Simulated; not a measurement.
# SnO: stress in a strained cell

Aim: deform SnO (equal xx and yy strain of -1 %) and compute stress, forces and field gradients with LAPW, PAW and all-electron datasets made for the crystal.

Program: an electronic-structure code. Level of theory: DFT PBE, scalar-relativistic. These are calculated values, not measurements.

## (1) Starting point

The structure is tetragonal, space group P4/nmm (No. 129). Conventional cell: a = 3.802 Å, b = 3.802 Å, c = 4.836 Å, α = 90.00°, β = 90.00°, γ = 90.00°. Sn (site symmetry 4mm) has 4 O at 2.22 Å as nearest neighbours. Around O (site symmetry -4m2) lie 4 Sn at 2.22 Å.

Coordinates:

```cif
data_structure
_symmetry_space_group_name_H-M 'P4/nmm:1'
_symmetry_Int_Tables_number 129
_cell_length_a 3.8020
_cell_length_b 3.8020
_cell_length_c 4.8360
_cell_angle_alpha 90.000
_cell_angle_beta 90.000
_cell_angle_gamma 90.000
_cell_volume 69.91
loop_
_atom_site_label
_atom_site_type_symbol
_atom_site_symmetry_multiplicity
_atom_site_Wyckoff_symbol
_atom_site_fract_x
_atom_site_fract_y
_atom_site_fract_z
_atom_site_occupancy
Sn1 Sn 2 c 0.00000 0.50000 0.23850 1
O1 O 2 a 0.00000 0.00000 0.00000 1
```

The file gives the conventional cell by its symmetry; the runs use the cell typed in the input.

Atoms are numbered in the order of the input: Sn1, Sn2, O3, O4.

## (2) The deformed structure

Space group P4/nmm before, P4/nmm after.

## (3) All-electron LAPW

input.yaml reads:

```yaml
crystal:
  lattice:
    - [3.76398, 0.0, 0.0]
    - [0.0, 3.76398, 0.0]
    - [0.0, 0.0, 4.836]
  atoms:
    - { symbol: Sn, position: [0.0, 0.5, 0.2385] }
    - { symbol: Sn, position: [0.5, 0.0, 0.7615] }
    - { symbol: O, position: [0.0, 0.0, 0.0] }
    - { symbol: O, position: [0.5, 0.5, 0.0] }
kpoints:
  mp_grid: { grid: [8, 8, 6] }
  band_path:
    path:
      - [0.0, 0.0, 0.0]
      - [0.0, 0.5, 0.0]
      - [0.5, 0.5, 0.0]
      - [0.0, 0.0, 0.0]
      - [0.0, 0.0, 0.5]
      - [0.0, 0.5, 0.5]
      - [0.5, 0.5, 0.5]
      - [0.0, 0.0, 0.5]
      - [0.0, 0.5, 0.0]
    npoints: 5
scf:
  occupations: { method: fermi_dirac, width: 0.01 }
hamiltonian:
  xc: pbe
  pseudopotentials: { kind: all_electron, lapw: { basis_error: 0.001 } }
output:
  forces: true
  stress: true
  eigenvalues: true
```

Started as:

```bash
> dft run input.yaml --threads 1 --pin off --max-ram 4096MiB --backend cpu --events-out ev --progress --plain --runs-dir out
```

What it wrote, shortened:

```text
LAPW: plane waves up to 9.602 Å⁻¹, error target 1.0e-3 eV per atom; small_component_spin mean_spin; O in spheres of 0.978 Å, 8 of its electrons in bands, Dirac shells []; Sn in spheres of 1.229 Å, 32 of its electrons in bands, Dirac shells []
[...]
Pseudopotentials: kind: all_electron
Pseudopotential: Sn, LAPW, valence charge 32, Koelling and Harmon's equation, gaussian nucleus
Pseudopotential: O, LAPW, valence charge 8, Koelling and Harmon's equation, gaussian nucleus
Functional definition: PBE
[...]
Crystal: 4 atoms, lattice volume = 68.514 Å³
Basis set: ecut = 351.2857854729864 eV, 1019 PW (Γ), exchange–correlation at level 2
Bands: 48, of which v1, the nominal top of the filled ones, is band 40 counted from 1 (39 counted from 0)
Symmetry: 16 space group operations
Space group: P4/nmm (ITA 129), of the structure as read, at distance tolerance 4.1e-5 Å
k-points: 60 of 384
[...]
SCF iter   1: F=—  HF=-340279.302984 eV  |F-HF|=—  |Δ(HF+E_count)|=         —  Δρ=8.93e-2  dr2=7.42e0  ethr=9.27e-3  ⟨swp⟩=2.0  Hψ=16881  notcnv=0
[...]
the basis was enlarged: its passes take 740.7 KiB over the memory plan, 1 of 1 planned eigensolver slots
[...]
SCF iter  10: F=-340275.644128 eV  HF=-340275.644128 eV  |F-HF|=2.42e-8  |Δ(HF+E_count)|=   3.92e-7  Δρ=5.39e-6  dr2=2.85e-8  ethr=9.01e-10  ⟨swp⟩=3.0  Hψ=8566  notcnv=0
[...]
NSCF: frozen V_eff on 41 k-points
SCF converged after 10 iterations
Free energy (F): -340275.644128 eV
[...]
E sigma→0 (E₀):  -340275.644061 eV
Entropy (-TS):   -0.000135 eV (-0.034 meV/atom)
Fermi energy:    12.802273 eV
[...]
--- Forces (eV/Å), atoms counted from 1 ---
  atom   1  Sn     0.00000000     0.00000000     0.61321308
  atom   2  Sn    -0.00000000     0.00000000    -0.61321308
  atom   3  O      0.00000000     0.00000000    -0.00000000
  atom   4  O     -0.00000000     0.00000000     0.00000000
[...]
--- Stress (GPa, compression-positive) ---
        7.243174       0.000000      -0.000000
        0.000000       7.243174      -0.000000
       -0.000000      -0.000000       4.836298
  P = ⅓ Tr σ = 6.4409 GPa (64.409 kbar)
--- Band table (eV; the first three rows and the last of 60) ---
[...]
```

It took 55 s on 1 thread of Intel Xeon Platinum 8488C (Sapphire Rapids), shared host; peak memory 0.69 GiB.

This run gives: pressure 6.44 GPa; no gap; largest force 0.613 eV/Å.

## (4) PAW with frozen cores

input.yaml reads:

```yaml
crystal:
  lattice:
    - [3.76398, 0.0, 0.0]
    - [0.0, 3.76398, 0.0]
    - [0.0, 0.0, 4.836]
  atoms:
    - { symbol: Sn, position: [0.0, 0.5, 0.2385] }
    - { symbol: Sn, position: [0.5, 0.0, 0.7615] }
    - { symbol: O, position: [0.0, 0.0, 0.0] }
    - { symbol: O, position: [0.5, 0.5, 0.0] }
kpoints:
  mp_grid: { grid: [8, 8, 6] }
scf:
  occupations: { method: fermi_dirac, width: 0.01 }
hamiltonian:
  xc: pbe
  pseudopotentials: { kind: paw }
output:
  forces: true
  stress: true
  eigenvalues: true
  efg: { contact_densities: true }
  write_density: true
  write_potential: true
  elf: true
  volumetric_format: npy
```

Started as:

```bash
> dft run input.yaml --threads 1 --pin off --max-ram 4096MiB --backend cpu --events-out ev --progress --plain --runs-dir out
```

What it wrote:

```text
Sn: output.efg is read without spin–orbit coupling, which moves field gradients at and beside such atoms by some per cent and up to a factor of two; PAW files take it under magnetization.noncollinear and magnetization.spin_orbit
Engine: dft
Pseudopotentials: kind: paw
Pseudopotential: Sn, paw, valence charge 14, recommended cutoff 420 eV (normal)
Pseudopotential: O, paw, valence charge 6, recommended cutoff 420 eV (normal)
Functional definition: PBE
  parameter kappa = 0.804
  parameter beta = 0.06672455060314922
  exchange = pbe_x(kappa = kappa, mu = beta*pi^2/3)
  correlation = pbe_c(beta = beta)
Crystal: 4 atoms, lattice volume = 68.514 Å³
Basis set: ecut = 420 eV, 1329 PW (Γ), exchange–correlation on 54×54×72 points (8 copies of the dense FFT grid, shifted against one another)
Bands: 24, of which v1, the nominal top of the filled ones, is band 20 counted from 1 (19 counted from 0)
Symmetry: 16 space group operations
Space group: P4/nmm (ITA 129), of the structure as read, at distance tolerance 4.1e-5 Å
k-points: 60 of 384
Non-local potential: Sn, projectors of the file, l = 0: 2, l = 1: 2, l = 2: 2, l = 3: 2
Non-local potential: O, projectors of the file, l = 0: 2, l = 1: 2, l = 2: 1
PAW form: soft (Blöchl's): semilocal exchange-correlation on the pseudo side does not see the compensation charge
PAW one-centre angular grid: Sn, 590 points (default); XC on 64 Gauss nodes
PAW one-centre angular grid: O, 110 points (default); XC on 64 Gauss nodes
Initial density: superposition of atomic densities (neutral atoms: chi_scale 0, normalization atom), corrected by the library's trained network
Initial wavefunctions: pseudopotential atomic-orbital guess
Functional: x = pbe(κ = 0.804, μ = 0.2195149727645171), c = pbe(β = 0.06672455060314922)
SCF iter   1: F=—  HF=-13183.302994 eV  |F-HF|=—  |Δ(HF+E_count)|=         —  Δρ=1.81e-3  dr2=1.15e-3  ethr=1.77e-3  ⟨swp⟩=6.2  Hψ=6692  notcnv=0
preconditioner: auto → Resta (q_TF=auto, 2.494 Å⁻¹)  ε∞=3.4  [insulator: Δε(μ)=0.036 eV  Ē_g=18.261 eV  σ=0.010 eV  W_gap=0.66  n_scr=18 (ndim 8)  ℏωp=28.4 eV  f_vac=0.018  D(μ)=0.44/eV (n_scr^D=0)  ε∞_Penn≈3.4]
SCF iter   2: F=—  HF=-13183.302872 eV  |F-HF|=—  |Δ(HF+E_count)|=   1.22e-4  Δρ=1.02e-3  dr2=3.98e-4  ethr=2.86e-6  ⟨swp⟩=2.2  Hψ=3360  notcnv=0
SCF iter   3: F=—  HF=-13183.303211 eV  |F-HF|=—  |Δ(HF+E_count)|=   3.39e-4  Δρ=2.47e-4  dr2=3.31e-5  ethr=9.96e-7  ⟨swp⟩=2.2  Hψ=2657  notcnv=0
SCF iter   4: F=—  HF=-13183.303205 eV  |F-HF|=—  |Δ(HF+E_count)|=   6.50e-6  Δρ=1.17e-4  dr2=7.13e-6  ethr=8.27e-8  ⟨swp⟩=2.0  Hψ=2641  notcnv=0
SCF iter   5: F=—  HF=-13183.303207 eV  |F-HF|=—  |Δ(HF+E_count)|=   2.24e-6  Δρ=5.96e-5  dr2=2.87e-6  ethr=1.78e-8  ⟨swp⟩=2.0  Hψ=2026  notcnv=0
SCF iter   6: F=—  HF=-13183.303208 eV  |F-HF|=—  |Δ(HF+E_count)|=   3.02e-7  Δρ=1.88e-5  dr2=2.93e-7  ethr=7.17e-9  ⟨swp⟩=2.1  Hψ=1838  notcnv=0
SCF iter   7: F=-13183.303208 eV  HF=-13183.303208 eV  |F-HF|=1.88e-8  |Δ(HF+E_count)|=   1.99e-7  Δρ=5.84e-6  dr2=3.48e-8  ethr=2.50e-10  ⟨swp⟩=9.9  Hψ=10226  notcnv=0
SCF 1 converged in 7 iterations: F = -13183.303208 eV  dr2 = 3.48e-8
SCF converged after 7 iterations
Free energy (F): -13183.303208 eV
Harris-Foulkes:  -13183.303208 eV  (|F-HF|=1.88e-8)
Internal energy: -13183.303074 eV  (E = F + TS)
E sigma→0 (E₀):  -13183.303141 eV
Entropy (-TS):   -0.000134 eV (-0.034 meV/atom)
Fermi energy:    10.451661 eV
--- Per-component energies (eV) ---
  E_band       = -173.247481
  E_kinetic    = 726.497045
  E_local      = -2638.545047  (includes V_loc(G=0)·N_el)
  E_nonlocal   = 32.441242
  E_hartree    = 1435.593578
  E_xc         = -913.526190
  E_vxc        = -381.474903  (∫ρ·V_xc dr)
  E_paw        = -8589.958344  (= ΣΔE_a)
  E_vpaw       = -783.361865  (= ΣTr[D̂ρ^β])
  E_aug_tail   = 0.004870  (compensation charges beyond the density's cutoff)
  E_ewald      = -3235.810227
  E_smearing   = -0.000134  (= −TS)
  E_closure    = -0.000000  (closes the sum)
  Σ components = -13183.303208   (vs F -13183.303208, Δ=0.00e0)
--- Forces (eV/Å), atoms counted from 1 ---
  atom   1  Sn     0.00000000     0.00000000     0.61697010
  atom   2  Sn    -0.00000000     0.00000000    -0.61697010
  atom   3  O      0.00000000     0.00000000     0.00000000
  atom   4  O     -0.00000000     0.00000000    -0.00000000
  max |Σ_I F_I| component: 1.11e-16 eV/Å
--- Stress (GPa, compression-positive) ---
        7.278599       0.000000      -0.000000
        0.000000       7.278599      -0.000000
       -0.000000      -0.000000       4.857396
  P = ⅓ Tr σ = 6.4715 GPa (64.715 kbar)
--- PAW observables at the nuclei: V_zz in 10²¹ V/m², potentials from the cell's mean, atoms counted from 1 ---
  atom   1  Sn V_zz =   -18.175627   η = 0.0000   by run symmetry: allowed
            electrostatic potential = -8173.556293 V   contact ρ = 1236417.269987 e/Å³
  atom   2  Sn V_zz =   -18.175627   η = 0.0000   by run symmetry: allowed
            electrostatic potential = -8173.556293 V   contact ρ = 1236417.269987 e/Å³
  atom   3  O  V_zz =    +0.540468   η = 0.0000   by run symmetry: allowed
            electrostatic potential = -626.022597 V   contact ρ = 2159.044761 e/Å³
  atom   4  O  V_zz =    +0.540468   η = 0.0000   by run symmetry: allowed
            electrostatic potential = -626.022597 V   contact ρ = 2159.044761 e/Å³
--- Band table (eV; the first three rows and the last of 60) ---
  k-point 0: bands = ["-11.7667", "-11.2859", "-11.2779", "-11.2779", "-11.2321", "-11.2176", "-11.1740", "-11.1649", "-11.1396", "-11.1396", "-10.1365", "-7.2992", "2.4872", "3.5309", "3.9107", "3.9107", "6.7397", "7.1028", "7.1028", "10.4795", "12.6277", "14.7678", "15.0866", "15.0866"]
  k-point 1: bands = ["-11.7624", "-11.2904", "-11.2711", "-11.2711", "-11.2288", "-11.2142", "-11.1772", "-11.1684", "-11.1472", "-11.1472", "-10.1267", "-7.2993", "1.8227", "3.9384", "3.9384", "4.4880", "6.7235", "7.0992", "7.0992", "10.1901", "12.3156", "14.3448", "14.3448", "14.8868"]
  k-point 2: bands = ["-11.7534", "-11.2996", "-11.2544", "-11.2544", "-11.2205", "-11.2047", "-11.1856", "-11.1782", "-11.1657", "-11.1657", "-10.1070", "-7.2997", "1.1767", "3.9953", "3.9953", "5.9909", "6.6915", "7.0904", "7.0904", "9.1736", "12.1583", "13.6048", "13.6048", "14.4890"]
  k-point 59: bands = ["-11.6853", "-11.6853", "-11.2456", "-11.2456", "-11.2113", "-11.2113", "-11.1771", "-11.1771", "-11.1354", "-11.1354", "-8.2237", "-8.2237", "1.1865", "1.1865", "4.5587", "4.5587", "7.6274", "7.6274", "7.7735", "7.7735", "12.6328", "12.6328", "14.4468", "14.4468"]
```

Wall time 5.7 s (1 thread of Intel Xeon Platinum 8488C (Sapphire Rapids), shared host); peak memory 0.47 GiB.

Result: pressure 6.47 GPa; no gap; largest force 0.617 eV/Å; Vzz Sn1 -18.18 (η = 0.00), O3 0.54 (η = 0.00) (10²¹ V/m²).

Density in a lattice plane of the grid's cell (edges 3.76 and 4.84 Å, at 0.000 of the third edge), which holds Sn and O.

Ten even steps from '0' (0.02 e/Å³) to '9' (15.13 e/Å³):
```
432000000000000023
211000001110000011
000000123432100000
000000147874100000
000000248984200000
000000135653100000
000000012221000000
000000000000000000
000000000000000000
000000000000000000
000000000000000000
000000000000000000
000000000000000000
000000000000000000
000000000000000000
000000000000000000
000000000000000000
211000000000000011
432000000000000023
542100000000000124
```
Columns run along the first of these edges and rows up along the second, over one cell in 18 and 20 even steps from the bottom left corner. Atoms in the plane (fractional): Sn at (0.50, 0.76), O at (0.00, 0.00).

ELF in the same plane.

Ten even steps from ' ' (0.00) to '@' (0.81):
```
**##@@@@##--::::::::::::::--##@@@@##
@@@@@@%%++::::::::::::::::::++%%@@@@
@@@@%%++--::::..      ..::::--++%%@@
****==::::::::          ::::::::==**
::::::::----::          ::----::::::
......::--==--..      ..--==--::....
    ::--==++==--......--==++==--::  
    ::==++++++++======++++++++==::  
    ..==**##**************##**==..  
    ..::==**%%%%%%##%%%%%%**==::..  
      ..::==**%%%%@@%%%%**==::..    
        ..::--++**##**++--::..      
            ....::::::....          
....                              ..
::::::..                      ..::::
****++--::..              ..::--++**
@@@@%%##==::              ::==##%%@@
@@@@@@@@**--..          ..--**@@@@@@
**##@@@@%%==::....  ....::==%%@@@@##
::++@@@@%%++::..........::++%%@@@@++
```
Columns run along the first of these edges and rows up along the second, over one cell in 18 and 20 even steps from the bottom left corner. Atoms in the plane (fractional): Sn at (0.50, 0.76), O at (0.00, 0.00).

Both are smooth fields of the valence electrons: close to the nuclei they are not physical.

Maxima of ELF outside the ion cores: 0.83 in the shell around O, 0.6 Å from O; 0.75 beside Sn, off the lines to its neighbours, 1.6 Å from Sn.

(Continued in part 2 of 2.)
